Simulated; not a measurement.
# LaAl2N3: a trial structure relaxed

Aim: relax a trial structure of LaAl2N3 and see where it ends.

Computed with an electronic-structure code (DFT PBE, scalar-relativistic, plane waves, PAW, unless a step's input says otherwise).

### 1 The structure to begin with

Symmetry: P6/mmm, No. 191, hexagonal system. Conventional cell: a = 5.261 Å, b = 5.261 Å, c = 3.999 Å, α = 90.00°, β = 90.00°, γ = 120.00°. La (site symmetry 6/mmm) is surrounded by 6 Al at 3.04 Å and 12 N at 3.30 Å. Al (site symmetry -6m2) is surrounded by 6 N at 2.51 Å. 

As a file:

```
La Al N
1.0
     5.26133    0.00000    0.00000
    -2.63067    4.55645    0.00000
     0.00000    0.00000    3.99921
La Al N
1 2 3
Direct
  0.00000 0.00000 0.00000
  0.66667 0.33333 0.00000
  0.33333 0.66667 0.00000
  0.50000 0.50000 0.50000
  0.50000 0.00000 0.50000
  0.00000 0.50000 0.50000
```

A structure generator made this guess: species swapped into a database cell of EuAl2Ag3 (P6/mmm, No. 191), with La on the Eu sites and N on the Ag sites. The dimensions are guesses.

### 2 A first look at the guess

input.yaml

```yaml
crystal:
  lattice:
    - [5.26133035, 0.0, 0.0]
    - [-2.63066518, 4.55644574, 0.0]
    - [0.0, 0.0, 3.99921301]
  atoms:
    - { symbol: La, position: [0.0, 0.0, 0.0] }
    - { symbol: Al, position: [0.66666667, 0.33333333, 0.0] }
    - { symbol: Al, position: [0.33333333, 0.66666667, 0.0] }
    - { symbol: "N", position: [0.5, 0.5, 0.5] }
    - { symbol: "N", position: [0.5, 0.0, 0.5] }
    - { symbol: "N", position: [0.0, 0.5, 0.5] }
basis:
  ecutwfc: 420
kpoints:
  mp_grid: { grid: [6, 6, 4] }
hamiltonian:
  xc: pbe
scf:
  occupations: { method: gaussian, width: 0.1 }
  lower_state_search: "off"
output:
  forces: true
  stress: true
  eigenvalues: true
```

On the command line:

```console
$ dft run input.yaml --threads 1 --pin off --max-ram 2560MiB --backend cpu --events-out ev --progress --plain --runs-dir out
```

The log of the run (excerpt; [...] marks lines left out):

```text
[...]
SCF converged after 7 iterations
Free energy (F): -8470.297818 eV
[...]
E sigma→0 (E₀):  -8470.278708 eV
Entropy (-TS):   -0.038220 eV (-6.370 meV/atom)
Fermi energy:    8.642909 eV
[...]
--- Forces (eV/Å), atoms counted from 1 ---
  atom   1  La     0.00000000    -0.00000000     0.00000000
  atom   2  Al    -0.00000000     0.00000000     0.00000000
  atom   3  Al     0.00000000    -0.00000000    -0.00000000
  atom   4  N      0.00000000    -0.00000000     0.00000000
  atom   5  N      0.00000000     0.00000000     0.00000000
  atom   6  N      0.00000000     0.00000000     0.00000000
[...]
--- Stress (GPa, compression-positive) ---
       -2.650002       0.000000      -0.000000
       -0.000000      -2.650002       0.000000
       -0.000000       0.000000     -38.266408
  P = ⅓ Tr σ = -14.5221 GPa (-145.221 kbar)
--- Band table (eV; the first three rows and the last of 21) ---
  k-point 0: bands = ["-24.4622", "-8.3274", "-8.3274", "-7.9203", "-6.1687", "-3.9413", "-3.9413", "2.7586", "4.2244", "4.4790", "5.4704", "5.4704", "6.6240", "6.6240", "7.4944", "7.4944", "8.9303", "9.4084", "9.4084", "9.4557", "9.6965", "10.2429"]
[...]
```

It took 2 s on 1 thread of Intel Xeon Platinum 8488C (Sapphire Rapids), shared host; peak memory 0.43 GiB.

Read-out: pressure -14.5 GPa, largest force 0.00 eV/Å, gap on this mesh none (metal). A cheap, loose relaxation comes first.

### 3 A loose first relaxation

Edit input.yaml of step 2 so:

```diff
@@ -25 +25,6 @@
   eigenvalues: true
+relax:
+  adjacent_minimum: "off"
+  f_tol: 0.04
+  max_steps: 70
+  cell: { stress_tol: 0.4 }
```

On the command line:

```console
$ dft run input.yaml --threads 1 --pin off --max-ram 2560MiB --backend cpu --events-out ev --progress --plain --runs-dir out
```

The log of the run:

```text
Warning: RAYON_NUM_THREADS=1 ignored (pool sized by the plan → 1); use --threads N
Engine: dft, x86_64-unknown-linux-gnu
Pseudopotentials: kind: paw
Pseudopotential: La, paw, valence charge 11, recommended cutoff 420 eV (normal), La.paw
Pseudopotential: Al, paw, valence charge 3, recommended cutoff 420 eV (normal), Al.paw
Pseudopotential: N, paw, valence charge 5, recommended cutoff 420 eV (normal), N.paw
Functional definition: PBE
  parameter kappa = 0.804
  parameter beta = 0.06672455060314922
  exchange = pbe_x(kappa = kappa, mu = beta*pi^2/3)
  correlation = pbe_c(beta = beta)
Crystal: 6 atoms, lattice volume = 95.873 Å³
Basis set: ecut = 420 eV, 1867 PW (Γ), exchange–correlation on 72×72×54 points (8 copies of the dense FFT grid, shifted against one another)
Bands: 22, of which v1, the nominal top of the filled ones, is band 16 counted from 1 (15 counted from 0)
Symmetry: 24 space group operations
Space group: P6/mmm (ITA 191), of the structure as read, at distance tolerance 4.6e-5 Å
k-points: 21 of 144
Non-local potential: La, projectors of the file, l = 0: 3, l = 1: 2, l = 2: 2, l = 3: 3
Non-local potential: Al, projectors of the file, l = 0: 2, l = 1: 2, l = 2: 1
Non-local potential: N, projectors of the file, l = 0: 2, l = 1: 2, l = 2: 1
PAW form: soft (Blöchl's): semilocal exchange-correlation on the pseudo side does not see the compensation charge
PAW one-centre angular grid: La, 590 points (default); XC on 64 Gauss nodes
PAW one-centre angular grid: Al, 110 points (default); XC on 64 Gauss nodes
PAW one-centre angular grid: N, 110 points (default); XC on 64 Gauss nodes
Initial density: superposition of atomic densities (neutral atoms: chi_scale 0, normalization atom), corrected by the library's trained network
Initial wavefunctions: pseudopotential atomic-orbital guess
Functional: x = pbe(κ = 0.804, μ = 0.2195149727645171), c = pbe(β = 0.06672455060314922)
SCF iter   1: F=—  HF=-8470.299609 eV  |F-HF|=—  |Δ(HF+E_count)|=         —  Δρ=4.84e-3  dr2=1.75e-2  ethr=1.77e-3  ⟨swp⟩=4.2  Hψ=2016  notcnv=0
preconditioner: auto → Kerker (q_TF=auto, 2.272 Å⁻¹)  [metal: Δε(μ)=0.055 eV  Ē_g=8.837 eV  σ=0.100 eV  W_gap=0.30  n_scr=20 (ndim 8)  ℏωp=20.8 eV  f_vac=0.000  D(μ)=7.41/eV (n_scr^D=82)]
SCF iter   2: F=—  HF=-8470.297645 eV  |F-HF|=—  |Δ(HF+E_count)|=   1.96e-3  Δρ=2.34e-3  dr2=4.79e-3  ethr=5.47e-5  ⟨swp⟩=1.2  Hψ=634  notcnv=0
SCF iter   3: F=—  HF=-8470.297741 eV  |F-HF|=—  |Δ(HF+E_count)|=   9.55e-5  Δρ=4.76e-4  dr2=4.32e-4  ethr=1.50e-5  ⟨swp⟩=2.8  Hψ=746  notcnv=0
SCF iter   4: F=—  HF=-8470.297726 eV  |F-HF|=—  |Δ(HF+E_count)|=   1.54e-5  Δρ=1.44e-4  dr2=3.64e-5  ethr=1.35e-6  ⟨swp⟩=2.7  Hψ=741  notcnv=0
SCF iter   5: F=—  HF=-8470.297817 eV  |F-HF|=—  |Δ(HF+E_count)|=   9.13e-5  Δρ=3.56e-5  dr2=1.19e-6  ethr=1.14e-7  ⟨swp⟩=2.1  Hψ=719  notcnv=0
SCF iter   6: F=—  HF=-8470.297817 eV  |F-HF|=—  |Δ(HF+E_count)|=   5.16e-7  Δρ=1.19e-5  dr2=2.32e-7  ethr=3.73e-9  ⟨swp⟩=2.6  Hψ=729  notcnv=0
SCF iter   7: F=-8470.297818 eV  HF=-8470.297818 eV  |F-HF|=1.67e-10  |Δ(HF+E_count)|=   9.41e-8  Δρ=3.72e-6  dr2=2.06e-8  ethr=3.13e-10  ⟨swp⟩=7.1  Hψ=2045  notcnv=0
SCF 1 converged in 7 iterations: F = -8470.297818 eV  dr2 = 2.06e-8
relax step   1: F+E_penalty+E_count = -8470.29781754 eV  Δ(F+E_penalty+E_count) = +0.000e0 eV  max|allowed force component| = 3.508e-17 eV/Å  Δτ_max = 0.0000 Å  P = -14.522 GPa  Ω = 95.873 Å³  (7 SCF iters, dr2 threshold 1.00e-7 eV, accepted)
Crystal: 6 atoms, lattice volume = 90.781 Å³
Basis set: ecut = 420 eV, 1783 PW (Γ), exchange–correlation on 72×72×54 points (8 copies of the dense FFT grid, shifted against one another)
Initial density: handed on by an earlier stage of this run
Initial wavefunctions: those handed on with the density
iter 1 solved again at ethr=2.54e-3 eV; its pass at ethr=3.10e-3 eV (dr2=8.14e-1 eV) is discarded
SCF iter   1: F=—  HF=-8471.650387 eV  |F-HF|=—  |Δ(HF+E_count)|=         —  Δρ=2.38e-2  dr2=8.13e-1  ethr=2.54e-3  ⟨swp⟩=1.0  Hψ=3400  notcnv=0
preconditioner: auto → Kerker (q_TF=auto, 2.293 Å⁻¹)  [metal: Δε(μ)=0.030 eV  Ē_g=9.069 eV  σ=0.100 eV  W_gap=0.17  n_scr=20 (ndim 8)  ℏωp=21.3 eV  f_vac=0.000  D(μ)=9.28/eV (n_scr^D=124)]
SCF iter   2: F=—  HF=-8471.573900 eV  |F-HF|=—  |Δ(HF+E_count)|=   7.65e-2  Δρ=7.28e-3  dr2=9.77e-2  ethr=2.54e-3  ⟨swp⟩=1.1  Hψ=465  notcnv=0
SCF iter   3: F=—  HF=-8471.559818 eV  |F-HF|=—  |Δ(HF+E_count)|=   1.41e-2  Δρ=1.96e-3  dr2=8.14e-3  ethr=3.05e-4  ⟨swp⟩=2.7  Hψ=622  notcnv=0
SCF iter   4: F=—  HF=-8471.558125 eV  |F-HF|=—  |Δ(HF+E_count)|=   1.69e-3  Δρ=5.15e-4  dr2=3.81e-4  ethr=2.55e-5  ⟨swp⟩=2.1  Hψ=708  notcnv=0
SCF iter   5: F=—  HF=-8471.558043 eV  |F-HF|=—  |Δ(HF+E_count)|=   8.23e-5  Δρ=1.44e-4  dr2=4.27e-5  ethr=1.19e-6  ⟨swp⟩=2.1  Hψ=791  notcnv=0
SCF iter   6: F=—  HF=-8471.558043 eV  |F-HF|=—  |Δ(HF+E_count)|=   4.48e-8  Δρ=2.58e-5  dr2=1.12e-6  ethr=1.33e-7  ⟨swp⟩=2.6  Hψ=722  notcnv=0
SCF iter   7: F=-8471.558043 eV  HF=-8471.558043 eV  |F-HF|=8.01e-9  |Δ(HF+E_count)|=   5.66e-8  Δρ=5.94e-6  dr2=3.39e-8  ethr=1.87e-9  ⟨swp⟩=7.2  Hψ=2337  notcnv=0
SCF 2 converged in 7 iterations: F = -8471.558043 eV  dr2 = 3.39e-8
relax step   2: F+E_penalty+E_count = -8471.55804277 eV  Δ(F+E_penalty+E_count) = -1.260e0 eV  max|allowed force component| = 3.084e-17 eV/Å  Δτ_max = 0.0000 Å  P = -13.896 GPa  Ω = 90.781 Å³  energy of the carried Pulay correction = +9.756e-3 eV  (7 SCF iters, dr2 threshold 6.00e-7 eV, accepted)
Crystal: 6 atoms, lattice volume = 86.399 Å³
Basis set: ecut = 420 eV, 1675 PW (Γ), exchange–correlation on 72×72×54 points (8 copies of the dense FFT grid, shifted against one another)
SCF iter   1: F=—  HF=-8473.166948 eV  |F-HF|=—  |Δ(HF+E_count)|=         —  Δρ=3.32e-2  dr2=1.46e0  ethr=3.10e-3  ⟨swp⟩=11.5  Hψ=2959  notcnv=0
preconditioner: auto → Kerker (q_TF=auto, 2.312 Å⁻¹)  [metal: Δε(μ)=0.078 eV  Ē_g=9.283 eV  σ=0.100 eV  W_gap=0.42  n_scr=20 (ndim 8)  ℏωp=21.9 eV  f_vac=0.000  D(μ)=3.17/eV (n_scr^D=26)]
SCF iter   2: F=—  HF=-8472.992507 eV  |F-HF|=—  |Δ(HF+E_count)|=   1.74e-1  Δρ=5.07e-3  dr2=3.24e-2  ethr=3.10e-3  ⟨swp⟩=2.2  Hψ=745  notcnv=0  defer=12
SCF iter   3: F=—  HF=-8472.988269 eV  |F-HF|=—  |Δ(HF+E_count)|=   4.24e-3  Δρ=2.88e-3  dr2=1.18e-2  ethr=1.01e-4  ⟨swp⟩=2.8  Hψ=673  notcnv=0  defer=13
SCF iter   4: F=—  HF=-8472.984374 eV  |F-HF|=—  |Δ(HF+E_count)|=   3.90e-3  Δρ=5.37e-4  dr2=4.40e-4  ethr=3.68e-5  ⟨swp⟩=2.3  Hψ=757  notcnv=0  defer=13
SCF iter   5: F=—  HF=-8472.984166 eV  |F-HF|=—  |Δ(HF+E_count)|=   2.08e-4  Δρ=1.46e-4  dr2=2.96e-5  ethr=1.38e-6  ⟨swp⟩=2.1  Hψ=688  notcnv=0  defer=10
SCF iter   6: F=—  HF=-8472.984164 eV  |F-HF|=—  |Δ(HF+E_count)|=   1.26e-6  Δρ=4.30e-5  dr2=2.21e-6  ethr=9.24e-8  ⟨swp⟩=2.4  Hψ=758  notcnv=0  defer=10
SCF iter   7: F=-8472.984165 eV  HF=-8472.984165 eV  |F-HF|=7.41e-9  |Δ(HF+E_count)|=   2.39e-7  Δρ=7.17e-6  dr2=5.18e-8  ethr=1.87e-9  ⟨swp⟩=9.5  Hψ=2659  notcnv=0
SCF 3 converged in 7 iterations: F = -8472.984165 eV  dr2 = 5.18e-8
relax step   3: F+E_penalty+E_count = -8472.98416465 eV  Δ(F+E_penalty+E_count) = -1.426e0 eV  max|allowed force component| = 2.294e-17 eV/Å  Δτ_max = 0.0000 Å  P = -13.637 GPa  Ω = 86.399 Å³  energy of the carried Pulay correction = +1.859e-2 eV  (7 SCF iters, dr2 threshold 6.00e-7 eV, accepted)
[... from here on, the SCF cycles and remarks between the steps are left out ...]
relax step   4: F+E_penalty+E_count = -8474.60122577 eV  Δ(F+E_penalty+E_count) = -1.617e0 eV  max|allowed force component| = 9.252e-18 eV/Å  Δτ_max = 0.0000 Å  P = -14.407 GPa  Ω = 82.501 Å³  energy of the carried Pulay correction = +2.681e-2 eV  (7 SCF iters, dr2 threshold 6.00e-7 eV, accepted)
relax step   5: F+E_penalty+E_count = -8476.48919787 eV  Δ(F+E_penalty+E_count) = -1.888e0 eV  max|allowed force component| = 5.358e-17 eV/Å  Δτ_max = 0.0000 Å  P = -15.043 GPa  Ω = 78.592 Å³  energy of the carried Pulay correction = +3.542e-2 eV  (7 SCF iters, dr2 threshold 6.00e-7 eV, accepted)
relax step   6: F+E_penalty+E_count = -8478.18566969 eV  Δ(F+E_penalty+E_count) = -1.696e0 eV  max|allowed force component| = 6.168e-17 eV/Å  Δτ_max = 0.0000 Å  P = -12.198 GPa  Ω = 74.591 Å³  energy of the carried Pulay correction = +4.466e-2 eV  (7 SCF iters, dr2 threshold 6.00e-7 eV, accepted)
relax step   7: F+E_penalty+E_count = -8479.13525378 eV  Δ(F+E_penalty+E_count) = -9.496e-1 eV  max|allowed force component| = 2.421e-17 eV/Å  Δτ_max = 0.0000 Å  P = -2.857 GPa  Ω = 70.011 Å³  energy of the carried Pulay correction = +5.579e-2 eV  (6 SCF iters, dr2 threshold 6.00e-7 eV, accepted)
relax step   8: F+E_penalty+E_count = -8479.17336613 eV  Δ(F+E_penalty+E_count) = -3.811e-2 eV  max|allowed force component| = 4.658e-17 eV/Å  Δτ_max = 0.0000 Å  P = +1.694 GPa  Ω = 68.542 Å³  energy of the carried Pulay correction = +5.949e-2 eV  (6 SCF iters, dr2 threshold 6.00e-7 eV, accepted)
relax step   9: F+E_penalty+E_count = -8479.17524495 eV  Δ(F+E_penalty+E_count) = -1.879e-3 eV  max|allowed force component| = 3.701e-17 eV/Å  Δτ_max = 0.0000 Å  P = -0.557 GPa  Ω = 69.399 Å³  energy of the carried Pulay correction = +5.731e-2 eV  (6 SCF iters, dr2 threshold 6.00e-7 eV, accepted)
relax step  10: F+E_penalty+E_count = -8479.17683796 eV  Δ(F+E_penalty+E_count) = -1.593e-3 eV  max|allowed force component| = 9.021e-17 eV/Å  Δτ_max = 0.0000 Å  P = -0.047 GPa  Ω = 69.138 Å³  energy of the carried Pulay correction = +5.798e-2 eV  (6 SCF iters, dr2 threshold 6.00e-7 eV, accepted)
Basis set: ecut = 420 eV, 1359 PW (Γ), exchange–correlation on 72×72×40 points (8 copies of the dense FFT grid, shifted against one another)
Initial wavefunctions: pseudopotential atomic-orbital guess (no wavefunctions were taken with the density)
iter 1 solved again at ethr=7.59e-8 eV; its pass at ethr=3.10e-3 eV (dr2=2.43e-5 eV) is discarded
SCF iter   1: F=—  HF=-8479.170150 eV  |F-HF|=—  |Δ(HF+E_count)|=         —  Δρ=3.72e-4  dr2=1.02e-5  ethr=7.59e-8  ⟨swp⟩=3.0  Hψ=3533  notcnv=0
preconditioner: auto → Kerker (q_TF=auto, 2.400 Å⁻¹)  [metal: Δε(μ)=0.020 eV  Ē_g=9.851 eV  σ=0.100 eV  W_gap=0.11  n_scr=14 (ndim 8)  ℏωp=24.5 eV  f_vac=0.000  D(μ)=3.56/eV (n_scr^D=32)]
SCF iter   2: F=—  HF=-8479.170169 eV  |F-HF|=—  |Δ(HF+E_count)|=   1.88e-5  Δρ=1.94e-4  dr2=2.49e-6  ethr=3.18e-8  ⟨swp⟩=2.1  Hψ=671  notcnv=0
SCF iter   3: F=—  HF=-8479.170190 eV  |F-HF|=—  |Δ(HF+E_count)|=   2.16e-5  Δρ=2.85e-5  dr2=7.43e-8  ethr=7.78e-9  ⟨swp⟩=2.0  Hψ=721  notcnv=0
iter 4 did not close the SCF: its close was put off for the readings that it lacked (scf_convergence_deferred on its scf_iter line)
SCF iter   4: F=-8479.170191 eV  HF=-8479.170191 eV  |F-HF|=1.25e-9  |Δ(HF+E_count)|=   3.78e-7  Δρ=2.25e-6  dr2=1.12e-9  ethr=2.32e-10  ⟨swp⟩=2.0  Hψ=730  notcnv=0
iter 5 did not close the SCF: its close was put off for the readings that it lacked (scf_convergence_deferred on its scf_iter line)
SCF iter   5: F=-8479.170191 eV  HF=-8479.170191 eV  |F-HF|=1.09e-11  |Δ(HF+E_count)|=   1.54e-9  Δρ=3.19e-7  dr2=7.15e-11  ethr=3.50e-12  ⟨swp⟩=2.0  Hψ=784  notcnv=0
SCF iter   6: F=-8479.170191 eV  HF=-8479.170191 eV  |F-HF|=1.82e-12  |Δ(HF+E_count)|=  1.64e-11  Δρ=7.31e-8  dr2=7.03e-12  ethr=1.00e-12  ⟨swp⟩=2.0  Hψ=1178  notcnv=0
SCF 11 converged in 6 iterations: F = -8479.170191 eV  dr2 = 7.03e-12
relax step  11: F+E_penalty+E_count = -8479.17019077 eV  Δ(F+E_penalty+E_count) = +6.647e-3 eV  max|allowed force component| = 6.322e-17 eV/Å  Δτ_max = 0.0000 Å  P = -0.233 GPa  Ω = 69.138 Å³  stress off target by 3.80e-1 GPa  SCF on the basis re-selected at this cell (its energy is not comparable with the rows above)  (6 SCF iters)
basis re-selected at this cell: Δ(F+E_penalty+E_count) = +6.647e-3 eV, ΔP = -0.186 GPa vs the last step (what re-selecting the basis moved, of the pressure what is left beyond the Pulay correction that the steps carried, after the strain that the cell walked since its last selection, with what the two solves' SCF thresholds leave and, on support functions, any second-order correction that the steps lacked; it is no measure of the basis error at this ecutwfc). The dense FFT grid was sized anew with the basis: this SCF ran on 36×36×20 points, the steps before it on 36×36×27, so part of this shift can come from that change (see relax.cell in the input reference). This SCF's stress stands 3.80e-1 GPa from its target on what of the cell is left free (relax.cell.stress_tol is 4.00e-1 GPa) and its largest allowed force component is 6.32e-17 eV/Å (relax.f_tol is 4.00e-2 eV/Å): within both
SCF converged after 6 iterations
Free energy (F): -8479.170191 eV
Harris-Foulkes:  -8479.170191 eV  (|F-HF|=1.82e-12)
Internal energy: -8479.152377 eV  (E = F + TS)
E sigma→0 (E₀):  -8479.161284 eV
Entropy (-TS):   -0.017813 eV (-2.969 meV/atom)
Fermi energy:    12.381069 eV
--- Per-component energies (eV) ---
  E_band       = 95.080801
  E_kinetic    = 641.155443
  E_local      = -698.827152  (includes V_loc(G=0)·N_el)
  E_nonlocal   = 250.764908
  E_hartree    = 235.362716
  E_xc         = -404.577979
  E_vxc        = -442.255680  (∫ρ·V_xc dr)
  E_paw        = -6731.732674  (= ΣΔE_a)
  E_vpaw       = -126.482423  (= ΣTr[D̂ρ^β])
  E_aug_tail   = 0.000273  (compensation charges beyond the density's cutoff)
  E_ewald      = -1771.297912
  E_smearing   = -0.017813  (= −TS)
  E_closure    = 0.000000  (closes the sum)
  Σ components = -8479.170191   (vs F -8479.170191, Δ=0.00e0)
--- Forces (eV/Å), atoms counted from 1 ---
  atom   1  La    -0.00000000    -0.00000000     0.00000000
  atom   2  Al     0.00000000    -0.00000000     0.00000000
  atom   3  Al    -0.00000000     0.00000000    -0.00000000
  atom   4  N     -0.00000000     0.00000000     0.00000000
  atom   5  N      0.00000000    -0.00000000     0.00000000
  atom   6  N     -0.00000000     0.00000000     0.00000000
  max |Σ_I F_I| component: 9.25e-18 eV/Å
--- Stress (GPa, compression-positive) ---
       -0.158674      -0.000000       0.000000
       -0.000000      -0.158674      -0.000000
        0.000000      -0.000000      -0.380240
  P = ⅓ Tr σ = -0.2325 GPa (-2.325 kbar)
--- Band table (eV; the first three rows and the last of 21) ---
  k-point 0: bands = ["-20.6726", "-4.4831", "-4.4831", "-3.6810", "-1.2067", "-1.2067", "-0.9681", "4.2938", "8.5355", "8.5355", "11.0871", "11.8850", "12.0082", "12.2157", "12.2157", "12.3534", "12.3534", "14.0733", "14.0733", "14.2639", "14.2639", "14.8457"]
  k-point 1: bands = ["-20.1297", "-4.4219", "-3.9894", "-3.9894", "-2.7466", "-0.6093", "-0.6093", "5.0829", "7.2633", "8.4680", "8.4680", "9.2833", "9.2833", "12.3539", "12.3539", "12.4841", "14.1253", "14.1253", "14.1847", "14.6060", "14.6373", "14.6373"]
  k-point 2: bands = ["-19.4781", "-6.8331", "-3.4158", "-3.4158", "-1.7318", "0.1986", "0.1986", "4.5292", "6.1830", "7.0705", "7.0705", "7.9110", "7.9110", "12.4578", "12.4578", "13.1224", "13.3302", "14.2216", "14.5666", "14.5666", "14.8837", "15.2992"]
  k-point 20: bands = ["-19.4755", "-6.7731", "-3.4958", "-3.4958", "-1.1489", "-1.1489", "0.2277", "6.0612", "6.0612", "7.1821", "8.4508", "8.4508", "10.2687", "10.6615", "10.6615", "11.6012", "13.8027", "13.8027", "14.3462", "14.3462", "14.5647", "14.7122"]
--- Relaxed structure (10 steps of the walk, 10 accepted, 1 SCFs on fresh bases) ---
  F+E_penalty+E_count = -8479.17019077 eV   max|allowed force component| = 6.322e-17 eV/Å   (the final SCF, on the basis selected at the relaxed cell)
  cell:  # Å, volume = 69.1377 Å³
    - [5.361815187742068, 2.9418846157859243e-9, -2.789580615875233e-17]
    - [-2.6809075964187805, 4.643468161510918, 1.3947903092631267e-17]
    - [-2.120400421622252e-17, -5.385171808878519e-33, 2.776900890735499]
  atoms:
    - { symbol: La, position: [3.021104653954098e-35, 1.370415964675846e-35, 2.842643402304237e-36] }
    - { symbol: Al, position: [0.6666666666666665, 0.3333333333333333, -7.703719777548943e-34] }
    - { symbol: Al, position: [0.3333333333333332, 0.6666666666666665, -3.699041217933618e-34] }
    - { symbol: N, position: [0.49999999999999994, 0.5, 0.5] }
    - { symbol: N, position: [0.4999999999999999, -1.2527344124926932e-27, 0.5] }
    - { symbol: N, position: [1.9773158405367267e-18, 0.49999999999999994, 0.5] }
```

Wall time 25 s (1 thread of Intel Xeon Platinum 8488C (Sapphire Rapids), shared host); peak memory 0.45 GiB.

The steps of the relaxation:

| step | energy from step 1 (eV/cell) | largest force component (eV/Å) | pressure (GPa) | volume (Å³) |
| --- | --- | --- | --- | --- |
| 1 | 0.0000 | 0.0000 | -14.52 | 95.87 |
| 2 | -1.2602 | 0.0000 | -13.90 | 90.78 |
| 3 | -2.6863 | 0.0000 | -13.64 | 86.40 |
| 4 | -4.3034 | 0.0000 | -14.41 | 82.50 |
| 5 | -6.1914 | 0.0000 | -15.04 | 78.59 |
| 6 | -7.8879 | 0.0000 | -12.20 | 74.59 |
| 7 | -8.8374 | 0.0000 | -2.86 | 70.01 |
| 8 | -8.8755 | 0.0000 | 1.69 | 68.54 |
| 9 | -8.8774 | 0.0000 | -0.56 | 69.40 |
| 10 | -8.8790 | 0.0000 | -0.05 | 69.14 |
| 11 | -8.8724 | 0.0000 | -0.23 | 69.14 |

Step 1 is the start. Step 11 repeats the geometry before it on a plane-wave basis chosen anew for that cell, so its energy need not be comparable with the rows above.

|  | before | after | change |
| --- | --- | --- | --- |
| a (Å) | 5.261 | 5.362 | +1.9 % |
| b (Å) | 5.261 | 5.362 | +1.9 % |
| c (Å) | 3.999 | 2.777 | -30.6 % |
| volume (Å³/atom) | 15.98 | 11.52 | -27.9 % |
| shortest distance (Å) | 2.511 | 2.079 | -17.2 % |
| space group (0.01 Å) | P6/mmm | P6/mmm | same |

Forces and stress were held to the start's 24 operations: a distortion of lower symmetry was not tested.

[end of part 1 of 3]
